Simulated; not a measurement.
# C on a Al(001) slab cut from the P6_3/mmc phase: an adsorbate along a line and in height, part 2 of 2

A grid of calculations on C on a Al(001) slab cut from the P6_3/mmc phase (8 atoms of substrate and one adsorbate in a 1 × 1 cell), to see where the energy is lowest and how it rises around there.

DFT PBE, scalar-relativistic, plane waves, PAW. The steps go on from the part before.

### 7 The run at (2.20 Å, 1.76 Å)

Contents of input.yaml:

```yaml
crystal:
  lattice:
    - [2.854322333, 0.0, 0.0]
    - [-1.4271611665, 2.471915651, 0.0]
    - [0.0, 0.0, 33.4760593533]
  atoms:
    - { symbol: Al, position: [0.3333333333, 0.6666666667, 0.119488377] }
    - { symbol: Al, position: [0.0, 0.0, 0.1895622803] }
    - { symbol: Al, position: [0.6666666667, 0.3333333333, 0.2596361837] }
    - { symbol: Al, position: [0.0, 0.0, 0.3297100869] }
    - { symbol: Al, position: [0.3333333333, 0.6666666667, 0.3992195594] }
    - { symbol: Al, position: [0.0, 0.0, 0.469653648] }
    - { symbol: Al, position: [0.6666666667, 0.3333333333, 0.540099681] }
    - { symbol: Al, position: [0.0, 0.0, 0.6116627748] }
    - { symbol: C, position: [0.4444444444, -0.4444444444, 0.6642376607] }
basis:
  ecutwfc: 420
kpoints:
  mp_grid: { grid: [9, 9, 1] }
hamiltonian:
  xc: pbe
scf:
  occupations: { method: gaussian, width: 0.1 }
output:
  forces: true
  eigenvalues: true
efield:
  axis: 3
  dipole_correction: true
  ramp_width: 0.04
```

Launch:

```console
> dft run input.yaml --threads 1 --pin off --max-ram 3072MiB --backend cpu --events-out ev --progress --plain --runs-dir out
```

Standard output, shortened:

```text
[...]
SCF converged after 8 iterations
Free energy (F): -4545.826323 eV
[...]
E sigma→0 (E₀):  -4545.813010 eV
Entropy (-TS):   -0.026626 eV (-2.958 meV/atom)
Fermi energy:    2.443367 eV
Dipole field:    D = -0.084205 V/Å  (p = -0.109913 e·Å, saw-weighted, corrected)
Work function:   Φ+ = 6.9332 eV   Φ− = 4.1143 eV
Levels:          The Fermi level and band energies are counted from a zero that moves with the ramp; work functions are not
[...]
--- Forces (eV/Å), atoms counted from 1 ---
  atom   1  Al    -0.00023243     0.00013419    -0.10768492
  atom   2  Al     0.00019119    -0.00011038     0.01055824
  atom   3  Al    -0.00973846     0.00562251     0.02603749
  atom   4  Al    -0.00328045     0.00189397    -0.06892450
  atom   5  Al     0.00894374    -0.00516367     0.18030724
  atom   6  Al     0.00235620    -0.00136035    -0.10997331
  atom   7  Al     0.06870811    -0.03966864     0.15223909
  atom   8  Al     0.03647454    -0.02105859     1.62881890
[...]
--- Band table (eV; the first three rows and the last of 25) ---
  k-point 0: bands = ["-9.3494", "-8.5484", "-8.1916", "-7.6744", "-6.9251", "-6.0576", "-5.0160", "-3.8453", "-2.5284", "-1.2266", "0.2029", "1.6398", "3.2018", "4.8059", "5.1658", "5.5772", "6.1388", "7.1063", "8.1378", "9.2356", "9.2948", "10.6796", "11.2322"]
[...]
```

It took 14 s on 1 thread of Arm Neoverse V1, shared host; peak memory 0.41 GiB.

This gives work function 6.93 eV (top face), 4.11 eV (bottom face); dipole along +c -0.110 e·Å per cell.

### 8 Point (3.30 Å, 1.01 Å)

input.yaml: that of step 7 with these lines changed.

```diff
@@ -14,3 +14,3 @@
     - { symbol: Al, position: [0.0, 0.0, 0.6116627748] }
-    - { symbol: C, position: [0.4444444444, -0.4444444444, 0.6642376607] }
+    - { symbol: C, position: [0.6666666667, -0.6666666667, 0.64183359] }
 basis:
```

Launch:

```console
> dft run input.yaml --threads 1 --pin off --max-ram 3072MiB --backend cpu --events-out ev --progress --plain --runs-dir out
```

Standard output, shortened:

```text
[...]
SCF converged after 11 iterations
Free energy (F): -4546.662431 eV
[...]
E sigma→0 (E₀):  -4546.645694 eV
Entropy (-TS):   -0.033474 eV (-3.719 meV/atom)
Fermi energy:    2.385983 eV
Dipole field:    D = -0.078740 V/Å  (p = -0.102779 e·Å, saw-weighted, corrected)
Work function:   Φ+ = 6.7909 eV   Φ− = 4.1550 eV
Levels:          The Fermi level and band energies are counted from a zero that moves with the ramp; work functions are not
[...]
--- Forces (eV/Å), atoms counted from 1 ---
  atom   1  Al     0.00000000     0.00000000    -0.10936924
  atom   2  Al     0.00000000    -0.00000000     0.02168463
  atom   3  Al     0.00000000    -0.00000000    -0.01356199
  atom   4  Al    -0.00000000    -0.00000000    -0.08029303
  atom   5  Al     0.00000000     0.00000000     0.20614678
  atom   6  Al     0.00000000     0.00000000    -0.14793821
  atom   7  Al     0.00000000    -0.00000000    -0.00449971
  atom   8  Al     0.00000000     0.00000000    -0.01834219
[...]
--- Band table (eV; the first three rows and the last of 12) ---
  k-point 0: bands = ["-10.7062", "-8.6251", "-8.2658", "-7.7297", "-6.9344", "-5.9905", "-4.8733", "-3.6013", "-2.2427", "-0.8562", "0.5632", "2.0885", "3.7760", "4.0503", "4.0503", "5.4035", "6.5143", "7.5452", "8.4442", "9.1760", "9.7114", "10.9414", "11.4943"]
[...]
```

Wall time 7.3 s (1 thread of Arm Neoverse V1, shared host); peak memory 0.36 GiB.

From the log: work function 6.79 eV (top face), 4.16 eV (bottom face); dipole along +c -0.103 e·Å per cell.

### 9 Point (3.30 Å, 3.73 Å)

input.yaml: that of step 8 with these lines changed.

```diff
@@ -14,3 +14,3 @@
     - { symbol: Al, position: [0.0, 0.0, 0.6116627748] }
-    - { symbol: C, position: [0.6666666667, -0.6666666667, 0.64183359] }
+    - { symbol: C, position: [0.6666666667, -0.6666666667, 0.7230856863] }
 basis:
```

Launch:

```console
> dft run input.yaml --threads 1 --pin off --max-ram 3072MiB --backend cpu --events-out ev --progress --plain --runs-dir out
```

Standard output, shortened:

```text
[...]
SCF converged after 8 iterations
Free energy (F): -4543.504134 eV
[...]
E sigma→0 (E₀):  -4543.487666 eV
Entropy (-TS):   -0.032935 eV (-3.659 meV/atom)
Fermi energy:    2.720551 eV
Dipole field:    D = -0.059570 V/Å  (p = -0.077756 e·Å, saw-weighted, corrected)
Work function:   Φ+ = 6.0750 eV   Φ− = 4.0808 eV
Levels:          The Fermi level and band energies are counted from a zero that moves with the ramp; work functions are not
[...]
--- Forces (eV/Å), atoms counted from 1 ---
  atom   1  Al     0.00000000     0.00000000    -0.07620760
  atom   2  Al     0.00000000    -0.00000000     0.03804010
  atom   3  Al     0.00000000    -0.00000000     0.00624322
  atom   4  Al     0.00000000     0.00000000    -0.12562385
  atom   5  Al     0.00000000     0.00000000     0.17442104
  atom   6  Al     0.00000000    -0.00000000    -0.03245258
  atom   7  Al     0.00000000    -0.00000000    -0.01514770
  atom   8  Al     0.00000000     0.00000000     0.26263463
[...]
--- Band table (eV; the first three rows and the last of 12) ---
  k-point 0: bands = ["-8.3356", "-8.0112", "-7.5620", "-7.2859", "-6.8756", "-6.0813", "-5.0820", "-3.9397", "-2.6026", "-1.2544", "0.3011", "1.4335", "2.2120", "3.8024", "5.3976", "5.6790", "5.6790", "6.6217", "7.6082", "8.5540", "8.8171", "10.1306", "10.8775"]
[...]
```

Run time: 6.8 s. Hardware: 1 thread of Arm Neoverse V1, shared host; peak memory 0.36 GiB.

From the log: work function 6.08 eV (top face), 4.08 eV (bottom face); dipole along +c -0.078 e·Å per cell.

### 10 The run at (4.39 Å, 2.53 Å)

input.yaml: that of step 9 with these lines changed.

```diff
@@ -14,3 +14,3 @@
     - { symbol: Al, position: [0.0, 0.0, 0.6116627748] }
-    - { symbol: C, position: [0.6666666667, -0.6666666667, 0.7230856863] }
+    - { symbol: C, position: [0.8888888889, -0.8888888889, 0.6872391732] }
 basis:
```

Launch:

```console
> dft run input.yaml --threads 1 --pin off --max-ram 3072MiB --backend cpu --events-out ev --progress --plain --runs-dir out
```

Standard output, shortened:

```text
[...]
SCF converged after 12 iterations
Free energy (F): -4544.461308 eV
[...]
E sigma→0 (E₀):  -4544.447568 eV
Entropy (-TS):   -0.027479 eV (-3.053 meV/atom)
Fermi energy:    2.611239 eV
Dipole field:    D = -0.073642 V/Å  (p = -0.096125 e·Å, saw-weighted, corrected)
Work function:   Φ+ = 6.4831 eV   Φ− = 4.0178 eV
Levels:          The Fermi level and band energies are counted from a zero that moves with the ramp; work functions are not
[...]
--- Forces (eV/Å), atoms counted from 1 ---
  atom   1  Al    -0.00036858     0.00021280    -0.06404878
  atom   2  Al    -0.00265910     0.00153523     0.04510481
  atom   3  Al     0.00314340    -0.00181484     0.00244645
  atom   4  Al    -0.01116211     0.00644445    -0.05966577
  atom   5  Al    -0.00086113     0.00049717     0.18338094
  atom   6  Al     0.02449365    -0.01414141    -0.09644290
  atom   7  Al    -0.05886121     0.03398354     0.04321453
  atom   8  Al    -0.08576998     0.04951932     1.46421916
[...]
--- Band table (eV; the first three rows and the last of 25) ---
  k-point 0: bands = ["-8.4333", "-8.1493", "-7.8401", "-7.5125", "-6.8854", "-6.0943", "-5.0977", "-3.9624", "-2.6405", "-1.3297", "0.1257", "1.4263", "2.7545", "4.2836", "5.7506", "5.8001", "5.8007", "6.7998", "7.8625", "8.9445", "8.9899", "10.4388", "11.0488"]
[...]
```

Wall time 14 s (1 thread of Arm Neoverse V1, shared host); peak memory 0.41 GiB.

Read from this run: work function 6.48 eV (top face), 4.02 eV (bottom face); dipole along +c -0.096 e·Å per cell.

### 11 All points together

60 points were computed, and 12 have no value (skipped by design, atoms too close, or no result). Energies in eV, from the lowest computed point:

| height of C9 above the plane of Al8 (Å) ↓, position of C9 along the long diagonal of the hexagonal surface cell, from above Al8 (Å) → | 0.00 | 0.55 | 1.10 | 1.65 | 2.20 | 2.75 | 3.30 | 3.85 | 4.39 |
| --- | --- | --- | --- | --- | --- | --- | --- | --- | --- |
| 3.73 | 3.15 | 3.15 | 3.15 | 3.15 | 3.15 | 3.16 | 3.16 | 3.16 | 3.15 |
| 3.03 | 2.78 | 2.80 | 2.82 | 2.83 | 2.83 | 2.85 | 2.86 | 2.84 | 2.80 |
| 2.53 | 2.16 | 2.19 | 2.24 | 2.26 | 2.27 | 2.31 | 2.34 | 2.29 | 2.20 |
| 2.13 | 1.56 | 1.54 | 1.54 | 1.55 | 1.56 | 1.60 | 1.64 | 1.60 | 1.55 |
| 1.76 | 1.87 | 1.43 | 0.91 | 0.79 | 0.84 | 0.88 | 0.89 | 0.97 | 1.44 |
| 1.38 | 7.38 | 4.45 | 0.99 | 0.21 | 0.40 | 0.43 | 0.27 | 1.02 | 4.45 |
| 1.01 | – | – | – | 0.04 | 0.80 | 0.78 | 0.00 | – | – |
| 0.63 | – | – | – | 0.52 | – | – | 0.32 | – | – |

On the same grid, dipole moment (e·Å):

```
height of C9 above the plane of Al8 (Å) ↓, position of C9 along the long diagonal of the hexagonal surface cell, from above Al8 (Å) →    0.00    0.55    1.10    1.65    2.20    2.75    3.30    3.85    4.39
                                                                                                                                 3.73  −0.079  −0.079  −0.078  −0.078  −0.078  −0.078  −0.078  −0.078  −0.079
                                                                                                                                 3.03  −0.084  −0.083  −0.079  −0.078  −0.079  −0.079  −0.079  −0.080  −0.083
                                                                                                                                 2.53  −0.100  −0.096  −0.089  −0.086  −0.087  −0.088  −0.087  −0.089  −0.096
                                                                                                                                 2.13  −0.120  −0.114  −0.101  −0.096  −0.098  −0.098  −0.095  −0.101  −0.114
                                                                                                                                 1.76  −0.136  −0.129  −0.114  −0.108  −0.110  −0.108  −0.104  −0.112  −0.129
                                                                                                                                 1.38  −0.129  −0.132  −0.123  −0.117  −0.117  −0.113  −0.110  −0.119  −0.131
                                                                                                                                 1.01       –       –       –  −0.111  −0.111  −0.107  −0.103       –       –
                                                                                                                                 0.63       –       –       –  −0.094       –       –  −0.091       –       –
```

On the same grid, work function of the top face (eV):

```tsv
height of C9 above the plane of Al8 (Å) ↓, position of C9 along the long diagonal of the hexagonal surface cell, from above Al8 (Å) →	0.00	0.55	1.10	1.65	2.20	2.75	3.30	3.85	4.39
3.73	6.10	6.09	6.08	6.07	6.07	6.08	6.08	6.08	6.10
3.03	6.15	6.11	6.04	6.02	6.03	6.03	6.03	6.05	6.12
2.53	6.58	6.48	6.30	6.22	6.25	6.25	6.23	6.30	6.48
2.13	7.22	7.05	6.71	6.57	6.63	6.61	6.53	6.69	7.04
1.76	7.62	7.45	7.07	6.88	6.93	6.88	6.76	7.00	7.44
1.38	7.40	7.47	7.27	7.11	7.12	7.02	6.93	7.16	7.44
1.01	–	–	–	7.01	7.01	6.91	6.79	–	–
0.63	–	–	–	6.38	–	–	6.30	–	–
```

### 12 What came out

This closing draws on all 2 parts.

| quantity | value |
| --- | --- |
| lowest point | (3.30 Å, 1.01 Å) [nearest 3 Al at 1.93 Å] |
| highest computed point (blank points may lie higher) | (0.00 Å, 1.38 Å), 7.38 eV above the lowest |
| dipole moment (e·Å) | −0.136 at (0.00 Å, 1.76 Å) to −0.078 at (2.20 Å, 3.73 Å); −0.103 at the lowest point |
| work function of the top face (eV) | 6.02 at (1.65 Å, 3.03 Å) to 7.62 at (0.00 Å, 1.76 Å); 6.79 at the lowest point |
| time for all points | 11 min on 1 thread, shared host |

**Reading.** The lowest computed point is at (3.30 Å, 1.01 Å) [nearest 3 Al at 1.93 Å]. The highest computed point, (0.00 Å, 1.38 Å) [nearest 1 Al at 1.38 Å], lies 7.38 eV above the lowest. The runs have no spin polarisation, so an open-shell adsorbate far from the surface lies too high. The host is rigid and the atom is kept to this plane, so wells and barriers of the map are not those of diffusion.
